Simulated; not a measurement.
# C4H12MgN2: a spread of methods and bases

How do the results and run time of C4H12MgN2 respond when the settings are drawn wide?

Program: an electronic-structure code, Gaussian basis. Level of theory: the settings change from run to run. These are calculated values, not measurements.

1 further run of the same task is left out (it didn't finish).

**1. The molecule**

An earlier PBE0-D4 in a triple-zeta def2 set relaxation fixed the geometry.

SMILES `C[N](C)[Mg][N](C)C`, 19 atoms, charge 0, spin multiplicity 1.

Atoms are counted from 1 here; the program's logs count them from 0.

Bond lengths: C1–N2 1.438 Å, C1–H8 1.104 Å, C1–H9 1.104 Å, C1–H10 1.096 Å, N2–C3 1.438 Å, N2–Mg4 1.895 Å, C3–H11 1.104 Å, C3–H12 1.104 Å, C3–H13 1.096 Å, Mg4–N5 1.895 Å, N5–C6 1.438 Å, N5–C7 1.438 Å, C6–H14 1.096 Å, C6–H15 1.104 Å, C6–H16 1.104 Å, C7–H17 1.096 Å, C7–H18 1.104 Å, C7–H19 1.104 Å. Angles: N2–C1–H8 112.4°, N2–C1–H9 112.4°, N2–C1–H10 111.6°, H8–C1–H9 106.3°, H8–C1–H10 106.9°, H9–C1–H10 106.9°, C1–N2–C3 110.6°, C1–N2–Mg4 124.7°, C3–N2–Mg4 124.7°, N2–C3–H11 112.4°, N2–C3–H12 112.4°, N2–C3–H13 111.6°, H11–C3–H12 106.3°, H11–C3–H13 106.9°, H12–C3–H13 106.9°, N2–Mg4–N5 180.0°, Mg4–N5–C6 124.7°, Mg4–N5–C7 124.7° and more.

As a file:

```mol
C4H12MgN2
  3D, bonds by distance, orders not assigned

 19 18  0  0  0  0  0  0  0  0999 V2000
    2.9076   -0.4313   -0.3308 C   0  0
    1.6632   -0.8730    0.2397 N   0  0
    1.8587   -2.0688    1.0147 C   0  0
   -0.0022   -0.0002    0.0028 Mg  0  0
   -1.6677    0.8726   -0.2337 N   0  0
   -2.5969    0.5899   -1.2946 C   0  0
   -2.1783    1.9093    0.6227 C   0  0
    3.6664   -0.2062    0.4389 H   0  0
    3.3565   -1.1884   -0.9974 H   0  0
    2.7783    0.4798   -0.9260 H   0  0
    2.2590   -2.9011    0.4097 H   0  0
    2.5696   -1.9193    1.8461 H   0  0
    0.9203   -2.4207    1.4581 H   0  0
   -2.2243   -0.1984   -1.9586 H   0  0
   -3.5775    0.2527   -0.9158 H   0  0
   -2.7950    1.4735   -1.9262 H   0  0
   -1.4830    2.1385    1.4382 H   0  0
   -2.3567    2.8535    0.0790 H   0  0
   -3.1399    1.6332    1.0895 H   0  0
  1  2  8  0
  2  3  8  0
  2  4  8  0
  4  5  8  0
  5  6  8  0
  5  7  8  0
  1  8  8  0
  1  9  8  0
  1 10  8  0
  3 11  8  0
  3 12  8  0
  3 13  8  0
  6 14  8  0
  6 15  8  0
  6 16  8  0
  7 17  8  0
  7 18  8  0
  7 19  8  0
M  END
```

**2. wB97X/aug-pcseg-2**

Options: charge -1, multiplicity 2, finite nuclei, high accuracy.

in.yaml reads:

```yaml
crystal:
  periodic: [false, false, false]
  atoms:
    - {symbol: C, position_ang: [2.907626, -0.431342, -0.330819]}
    - {symbol: N, position_ang: [1.663236, -0.873016, 0.239663]}
    - {symbol: C, position_ang: [1.858704, -2.068841, 1.014688]}
    - {symbol: Mg, position_ang: [-0.002174, -0.000215, 0.002788]}
    - {symbol: N, position_ang: [-1.667654, 0.872568, -0.233660]}
    - {symbol: C, position_ang: [-2.596884, 0.589947, -1.294645]}
    - {symbol: C, position_ang: [-2.178271, 1.909330, 0.622650]}
    - {symbol: H, position_ang: [3.666379, -0.206165, 0.438907]}
    - {symbol: H, position_ang: [3.356506, -1.188358, -0.997392]}
    - {symbol: H, position_ang: [2.778259, 0.479753, -0.925985]}
    - {symbol: H, position_ang: [2.258996, -2.901083, 0.409666]}
    - {symbol: H, position_ang: [2.569553, -1.919330, 1.846102]}
    - {symbol: H, position_ang: [0.920271, -2.420682, 1.458082]}
    - {symbol: H, position_ang: [-2.224268, -0.198355, -1.958565]}
    - {symbol: H, position_ang: [-3.577505, 0.252729, -0.915758]}
    - {symbol: H, position_ang: [-2.795029, 1.473544, -1.926215]}
    - {symbol: H, position_ang: [-1.483033, 2.138454, 1.438244]}
    - {symbol: H, position_ang: [-2.356722, 2.853547, 0.079034]}
    - {symbol: H, position_ang: [-3.139888, 1.633214, 1.089514]}
basis:
  gaussian: {orbitals: aug-pcseg-2, nuclear_model: gaussian}
total_charge: -1
magnetization: {spin_polarized: true, initial_magnetization: 1}
hamiltonian: {xc: {name: wB97X}}
accuracy: high
output: {forces: true}
```

Started as:

```bash
dft run in.yaml --threads 2 --pin off --events-out ev --progress --plain --max-ram 20480MiB --backend cuda --devices 0, --max-vram 18GiB
```

Standard output, shortened:

```text
Functional definition: wB97X
  name "wB97X"
  cite "Chai & Head-Gordon, J. Chem. Phys. 128, 084106 (2008) doi:10.1063/1.2834918"
  cite "Becke, J. Chem. Phys. 107, 8554 (1997) doi:10.1063/1.475007"
[...]
  # The coefficients of nought are those of the uniform gas.
[...]
      + exact_x_lr(omega)
[...]
      + integral(e_c_pw_opposite_spin*poly(b97_u_opposite, 1, cos1, cos2, cos3, cos4))
8675 factors; integrals over basis functions are off by at most 3.4e-9 eV
1266 factors; integrals over basis functions are off by at most 2.2e-9 eV
[...]
mean field -12768.87198836 eV, -469.2473905199 hartree, gradient 1.6e-8 eV, S^2 0.751651; 6 other end points of the search recorded, 0 dependent functions left out
[...]
reference -12768.87198970 eV, -469.2473905690 hartree; 32, 31 occupied and 548, 549 virtual orbitals, 8675 factors
Total energy: -12768.87198970 eV, -469.2473905690 hartree
Atom 0 at     2.907626    -0.431342    -0.330819 Å, force     0.101665    -0.012399    -0.013931 eV/Å
Atom 1 at     1.663236    -0.873016     0.239663 Å, force     0.267218    -0.138855     0.037553 eV/Å
Atom 2 at     1.858704    -2.068841     1.014688 Å, force     0.062497    -0.074841     0.038012 eV/Å
Atom 3 at    -0.002174    -0.000215     0.002788 Å, force     0.000075     0.000005    -0.000512 eV/Å
Atom 4 at    -1.667654     0.872568    -0.233660 Å, force    -0.267026     0.139008    -0.038524 eV/Å
Atom 5 at    -2.596884     0.589947    -1.294645 Å, force    -0.089701     0.018413    -0.047913 eV/Å
Atom 6 at    -2.178271     1.909330     0.622650 Å, force    -0.074740     0.068601     0.025471 eV/Å
Atom 7 at     3.666379    -0.206165     0.438907 Å, force    -0.024060    -0.000899    -0.022284 eV/Å
Atom 8 at     3.356506    -1.188358    -0.997392 Å, force    -0.016133     0.024525     0.014764 eV/Å
Atom 9 at     2.778259     0.479753    -0.925985 Å, force    -0.015957    -0.039134     0.030320 eV/Å
Atom 10 at     2.258996    -2.901083     0.409666 Å, force    -0.017415     0.022826     0.016442 eV/Å
Atom 11 at     2.569553    -1.919330     1.846102 Å, force    -0.025373    -0.002702    -0.020763 eV/Å
Atom 12 at     0.920271    -2.420682     1.458082 Å, force     0.029488     0.032000    -0.028410 eV/Å
Atom 13 at    -2.224268    -0.198355    -1.958565 Å, force     0.002212     0.032205     0.040793 eV/Å
Atom 14 at    -3.577505     0.252729    -0.915758 Å, force     0.030544     0.004179    -0.011231 eV/Å
Atom 15 at    -2.795029     1.473544    -1.926215 Å, force     0.010412    -0.027416     0.014818 eV/Å
Atom 16 at    -1.483033     2.138454     1.438244 Å, force    -0.015762    -0.025083    -0.042691 eV/Å
Atom 17 at    -2.356722     2.853547     0.079034 Å, force     0.010922    -0.026053     0.017131 eV/Å
Atom 18 at    -3.139888     1.633214     1.089514 Å, force     0.031135     0.005618    -0.009045 eV/Å
Dipole moment:    -0.000751    -0.000184     0.004606 e Å
```

Wall time 88 s (1 × H100 (card shared with other runs) with 2 threads of AMD EPYC 7R13, shared host); peak host memory 3 GiB.

Largest force 0.303 eV/Å, ⟨S²⟩ 0.752.

**3. r2SCANh/cc-pVDZ**

Set apart from the defaults: charge +1, multiplicity 2, a grid of angular degree 47, a point charge of 2.00 e beside it, D3(BJ) dispersion.

in.yaml, as its differences from that of step 2:

```diff
@@ -23,7 +23,6 @@
 basis:
-  gaussian: {orbitals: aug-pcseg-2, nuclear_model: gaussian}
-total_charge: -1
+  gaussian: {orbitals: cc-pVDZ, final_grid: {core_spheres: 20, valence_spheres: 16, degree: 47}, point_charges: [{charge: 2.00, position_ang: [7.422, 0.921, 0.055]}]}
+total_charge: 1
 magnetization: {spin_polarized: true, initial_magnetization: 1}
-hamiltonian: {xc: {name: wB97X}}
-accuracy: high
+hamiltonian: {xc: {name: r2SCANh}, dispersion: d3bj}
 output: {forces: true}
```

Started as:

```bash
dft run in.yaml --threads 2 --pin off --events-out ev --progress --plain --max-ram 20480MiB --backend cpu
```

Standard output, shortened:

```text
Warning: the engine holds no damping parameters fitted to this dispersion correction and functional, so the run takes those fitted to r2scanh beside the three-body term, which d3bj leaves out (hamiltonian.dispersion, under Limitations)
Functional definition: r2SCANh
  name "r2SCANh"
  cite "Bursch, Neugebauer, Ehlert & Grimme, J. Chem. Phys. 156, 134105 (2022) doi:10.1063/5.0086040"
  cite "Furness, Kaplan, Ning, Perdew & Sun, J. Phys. Chem. Lett. 11, 8208 (2020) doi:10.1021/acs.jpclett.0c02405"
  cite "Furness, Kaplan, Ning, Perdew & Sun, J. Phys. Chem. Lett. 11, 9248 (2020) doi:10.1021/acs.jpclett.0c03077"
  parent r2scan
[...]
1476 factors; integrals over basis functions are off by at most 8.9e-4 eV
[...]
mean field -12752.75917171 eV, -468.6552554296 hartree, gradient 2.2e-5 eV, S^2 0.757575; 3 other end points of the search recorded, 0 dependent functions left out
[...]
reference -12752.75919425 eV, -468.6552562581 hartree; 31, 30 occupied and 131, 132 virtual orbitals, 1476 factors
[...]
Atom 8 at     3.356506    -1.188358    -0.997392 Å, force     0.054611    -0.190317    -0.117896 eV/Å
Atom 9 at     2.778259     0.479753    -0.925985 Å, force    -0.039843     0.226394    -0.169901 eV/Å
Atom 10 at     2.258996    -2.901083     0.409666 Å, force     0.002515    -0.065596    -0.107866 eV/Å
Atom 11 at     2.569553    -1.919330     1.846102 Å, force     0.061545     0.090018     0.153964 eV/Å
Atom 12 at     0.920271    -2.420682     1.458082 Å, force    -0.098886    -0.062117     0.079909 eV/Å
Atom 13 at    -2.224268    -0.198355    -1.958565 Å, force     0.083204    -0.096781    -0.039750 eV/Å
Atom 14 at    -3.577505     0.252729    -0.915758 Å, force    -0.010148     0.136495     0.221643 eV/Å
Atom 15 at    -2.795029     1.473544    -1.926215 Å, force     0.023420     0.187886     0.186184 eV/Å
Atom 16 at    -1.483033     2.138454     1.438244 Å, force     0.106740    -0.028031     0.088432 eV/Å
Atom 17 at    -2.356722     2.853547     0.079034 Å, force    -0.084103    -0.109140    -0.236177 eV/Å
Atom 18 at    -3.139888     1.633214     1.089514 Å, force    -0.087621    -0.150714    -0.182081 eV/Å
Dipole moment:    -1.932122     0.650452    -0.216491 e Å
```

It took 31 s on 2 threads of AMD EPYC 7R13, shared host; peak memory 0.78 GiB.

Largest force 2.674 eV/Å, ⟨S²⟩ 0.758.

**4. PBEsol/aug-cc-pVDZ**

This run has multiplicity 3, restricted open-shell orbitals, atoms shaken by 0.08 Å, a grid of angular degree 47, D4 dispersion, relativity set to scalar.

in.yaml reads:

```yaml
crystal:
  periodic: [false, false, false]
  atoms:
    - {symbol: C, position_ang: [2.872677, -0.450028, -0.318053]}
    - {symbol: N, position_ang: [1.645792, -0.907116, 0.278191]}
    - {symbol: C, position_ang: [1.897200, -2.109040, 1.004922]}
    - {symbol: Mg, position_ang: [0.019361, -0.021290, -0.113697]}
    - {symbol: N, position_ang: [-1.664412, 0.892616, -0.268035]}
    - {symbol: C, position_ang: [-2.493082, 0.723974, -1.234780]}
    - {symbol: C, position_ang: [-2.119649, 1.857314, 0.594245]}
    - {symbol: H, position_ang: [3.612953, -0.280377, 0.513246]}
    - {symbol: H, position_ang: [3.448171, -1.262030, -1.029607]}
    - {symbol: H, position_ang: [2.848014, 0.446442, -0.917011]}
    - {symbol: H, position_ang: [2.211969, -2.885753, 0.398005]}
    - {symbol: H, position_ang: [2.475410, -1.957710, 1.847822]}
    - {symbol: H, position_ang: [0.873035, -2.479921, 1.579217]}
    - {symbol: H, position_ang: [-2.131343, -0.174645, -1.989616]}
    - {symbol: H, position_ang: [-3.560495, 0.330113, -0.898490]}
    - {symbol: H, position_ang: [-2.806424, 1.400164, -1.885772]}
    - {symbol: H, position_ang: [-1.458990, 2.170783, 1.415140]}
    - {symbol: H, position_ang: [-2.330466, 2.937712, 0.076249]}
    - {symbol: H, position_ang: [-3.117075, 1.682701, 1.195920]}
basis:
  gaussian: {orbitals: aug-cc-pVDZ, final_grid: {core_spheres: 20, valence_spheres: 16, degree: 47}}
magnetization: {spin_polarized: false, initial_magnetization: 2}
hamiltonian: {xc: {name: PBEsol}, dispersion: d4, pseudopotentials: {relativity: scalar}}
output: {forces: true}
```

Started as:

```bash
dft run in.yaml --threads 2 --pin off --events-out ev --progress --plain --max-ram 20480MiB --backend cuda --devices 0, --max-vram 18GiB
```

Standard output, shortened:

```text
Functional definition: PBEsol
  name "PBEsol"
  cite "Perdew et al., Phys. Rev. Lett. 100, 136406 (2008) doi:10.1103/PhysRevLett.100.136406"
  cite "Perdew, Burke & Ernzerhof, Phys. Rev. Lett. 77, 3865 (1996) doi:10.1103/PhysRevLett.77.3865"
  parent pbesol
[...]
2501 factors; their error is unknown
[...]
mean field -12719.38596642 eV, -467.4288127563 hartree, gradient 2.7e-5 eV, S^2 2.000000; 6 other end points of the search recorded, 0 dependent functions left out
[...]
reference -12719.38611100 eV, -467.4288180695 hartree; 32, 30 occupied and 241, 243 virtual orbitals, 2501 factors
Total energy: -12719.51067222 eV, -467.4333956103 hartree
Relativity: scalar
Atom 0 at     2.872677    -0.450028    -0.318053 Å, force     1.667036    -2.192948    -0.098877 eV/Å
Atom 1 at     1.645792    -0.907116     0.278191 Å, force     1.927353    -0.475206    -0.429441 eV/Å
[...]
Atom 9 at     2.848014     0.446442    -0.917011 Å, force    -0.597179     0.961646    -0.473809 eV/Å
Atom 10 at     2.211969    -2.885753     0.398005 Å, force     1.133158    -2.244412    -1.593188 eV/Å
Atom 11 at     2.475410    -1.957710     1.847822 Å, force     2.384731     0.420146     2.189539 eV/Å
Atom 12 at     0.873035    -2.479921     1.579217 Å, force     1.692213     0.652084    -1.500352 eV/Å
Atom 13 at    -2.131343    -0.174645    -1.989616 Å, force    -0.511713     1.420723     1.320719 eV/Å
Atom 14 at    -3.560495     0.330113    -0.898490 Å, force     0.949105     0.186335    -0.066748 eV/Å
Atom 15 at    -2.806424     1.400164    -1.885772 Å, force    -1.136313     4.691359    -3.229552 eV/Å
Atom 16 at    -1.458990     2.170783     1.415140 Å, force     0.821743    -0.322918     0.215717 eV/Å
Atom 17 at    -2.330466     2.937712     0.076249 Å, force     0.180060    -1.864580     0.518823 eV/Å
Atom 18 at    -3.117075     1.682701     1.195920 Å, force     0.859156    -0.275357    -1.141794 eV/Å
Dipole moment:     0.054301     0.034840     0.202692 e Å
```

It took 18 s on 1 × H100 (card shared with other runs) with 2 threads of AMD EPYC 7R13, shared host; peak host memory 1 GiB.

Largest force 9.643 eV/Å, dipole 1.02 D.

**5. LC-wPBE/ANO-RCC-VTZP**

Options: atoms shaken by 0.08 Å, density fitting with def2-universal-jkfit, finite nuclei.

in.yaml reads:

```yaml
crystal:
  periodic: [false, false, false]
  atoms:
    - {symbol: C, position_ang: [2.927572, -0.577225, -0.160833]}
    - {symbol: N, position_ang: [1.682726, -0.991607, 0.061116]}
    - {symbol: C, position_ang: [1.998441, -2.065183, 1.043719]}
    - {symbol: Mg, position_ang: [-0.028457, 0.093918, -0.027586]}
    - {symbol: N, position_ang: [-1.786817, 0.870830, -0.263879]}
    - {symbol: C, position_ang: [-2.631957, 0.464309, -1.306143]}
    - {symbol: C, position_ang: [-2.172658, 1.928853, 0.592908]}
    - {symbol: H, position_ang: [3.735842, -0.139579, 0.511482]}
    - {symbol: H, position_ang: [3.289095, -1.206331, -1.131996]}
    - {symbol: H, position_ang: [2.844722, 0.520425, -0.919274]}
    - {symbol: H, position_ang: [2.384332, -2.852763, 0.439959]}
    - {symbol: H, position_ang: [2.662909, -1.996128, 1.853728]}
    - {symbol: H, position_ang: [0.917814, -2.408089, 1.369017]}
    - {symbol: H, position_ang: [-2.141187, -0.294058, -1.944081]}
    - {symbol: H, position_ang: [-3.565234, 0.314711, -1.054421]}
    - {symbol: H, position_ang: [-2.737651, 1.585652, -1.865263]}
    - {symbol: H, position_ang: [-1.545640, 2.122514, 1.160667]}
    - {symbol: H, position_ang: [-2.399213, 2.828749, 0.152792]}
    - {symbol: H, position_ang: [-3.219741, 1.611841, 1.015994]}
basis:
  gaussian: {orbitals: ANO-RCC-VTZP, fitting: {mean_field: def2-universal-jkfit}, nuclear_model: gaussian}
hamiltonian: {xc: {name: LC-wPBE}}
output: {forces: true}
```

The command is unchanged.

Standard output:

```text
Functional definition: LC-wPBE
  name "LC-wPBE"
  cite "Vydrov & Scuseria, J. Chem. Phys. 125, 234109 (2006) doi:10.1063/1.2409292"
  cite "Heyd & Scuseria, J. Chem. Phys. 120, 7274 (2004) doi:10.1063/1.1668634"
  cite "Ernzerhof & Perdew, J. Chem. Phys. 109, 3313 (1998) doi:10.1063/1.476928"
  cite "Perdew, Burke & Ernzerhof, Phys. Rev. Lett. 77, 3865 (1996) doi:10.1103/PhysRevLett.77.3865"
  parent pbe
  parameter omega = 0.4/bohr
  exchange = pbe_x_sr(omega) + exact_x_lr(omega)
  correlation = pbe_c
782 factors; integrals over basis functions are off by at most 1.4e0 eV
782 factors; integrals over basis functions are off by at most 1.1e-3 eV
mean field evaluation 1: about -12760.0613 eV, gradient 7.3e1 eV
mean field evaluation 2: about -12760.4809 eV, gradient 7.3e1 eV
mean field evaluation 4: about -12771.5842 eV, gradient 3.0e0 eV
mean field evaluation 8: about -12771.6133 eV, gradient 8.5e-2 eV
mean field evaluation 16: about -12771.6134 eV, gradient 1.2e-4 eV
mean field -12771.61341351 eV, -469.3481360359 hartree, gradient 4.5e-5 eV, S^2 0.000000; 0 other end points of the search recorded, 0 dependent functions left out
the calculation of the forces begins
reference -12771.61341352 eV, -469.3481360365 hartree; 31, 31 occupied and 351, 351 virtual orbitals, 782 factors
Total energy: -12771.61341352 eV, -469.3481360365 hartree
Relativity: scalar
Atom 0 at     2.927572    -0.577225    -0.160833 Å, force     3.903232     5.593980    -8.544031 eV/Å
Atom 1 at     1.682726    -0.991607     0.061116 Å, force    -2.684181    -0.392627     4.652434 eV/Å
Atom 2 at     1.998441    -2.065183     1.043719 Å, force    -5.970967    -1.467220    -1.708079 eV/Å
Atom 3 at    -0.028457     0.093918    -0.027586 Å, force     0.705378    -0.713437    -0.022181 eV/Å
Atom 4 at    -1.786817     0.870830    -0.263879 Å, force     3.370405    -1.621167     1.222321 eV/Å
Atom 5 at    -2.631957     0.464309    -1.306143 Å, force     4.482526     5.501879    -3.137052 eV/Å
Atom 6 at    -2.172658     1.928853     0.592908 Å, force   -12.723530    -5.671362    -8.157876 eV/Å
Atom 7 at     3.735842    -0.139579     0.511482 Å, force    -1.153625    -1.441313    -0.001719 eV/Å
Atom 8 at     3.289095    -1.206331    -1.131996 Å, force     0.766253     0.865164     2.608782 eV/Å
Atom 9 at     2.844722     0.520425    -0.919274 Å, force     0.277823    -2.444420     1.914485 eV/Å
Atom 10 at     2.384332    -2.852763     0.439959 Å, force     0.452448    -1.185284    -0.398895 eV/Å
Atom 11 at     2.662909    -1.996128     1.853728 Å, force     0.744958     1.269889     1.292387 eV/Å
Atom 12 at     0.917814    -2.408089     1.369017 Å, force     2.337511     0.061199     0.108697 eV/Å
Atom 13 at    -2.141187    -0.294058    -1.944081 Å, force    -0.734708     0.428343     0.119274 eV/Å
Atom 14 at    -3.565234     0.314711    -1.054421 Å, force    -5.020882    -1.700950     1.495830 eV/Å
Atom 15 at    -2.737651     1.585652    -1.865263 Å, force    -0.142240    -3.047753    -0.058069 eV/Å
Atom 16 at    -1.545640     2.122514     1.160667 Å, force    10.160337     2.729064    10.322978 eV/Å
Atom 17 at    -2.399213     2.828749     0.152792 Å, force    -0.589739     2.412880    -2.015710 eV/Å
Atom 18 at    -3.219741     1.611841     1.015994 Å, force     1.819000     0.823134     0.306423 eV/Å
Dipole moment:    -0.076813     0.120540     0.207103 e Å
```

Run time: 9.5 s. Hardware: 1 × H100 (card shared with other runs) with 2 threads of AMD EPYC 7R13, shared host; peak host memory 1.3 GiB.

Largest force 16.143 eV/Å, dipole 1.21 D.

(Part 1 of 2 ends here.)
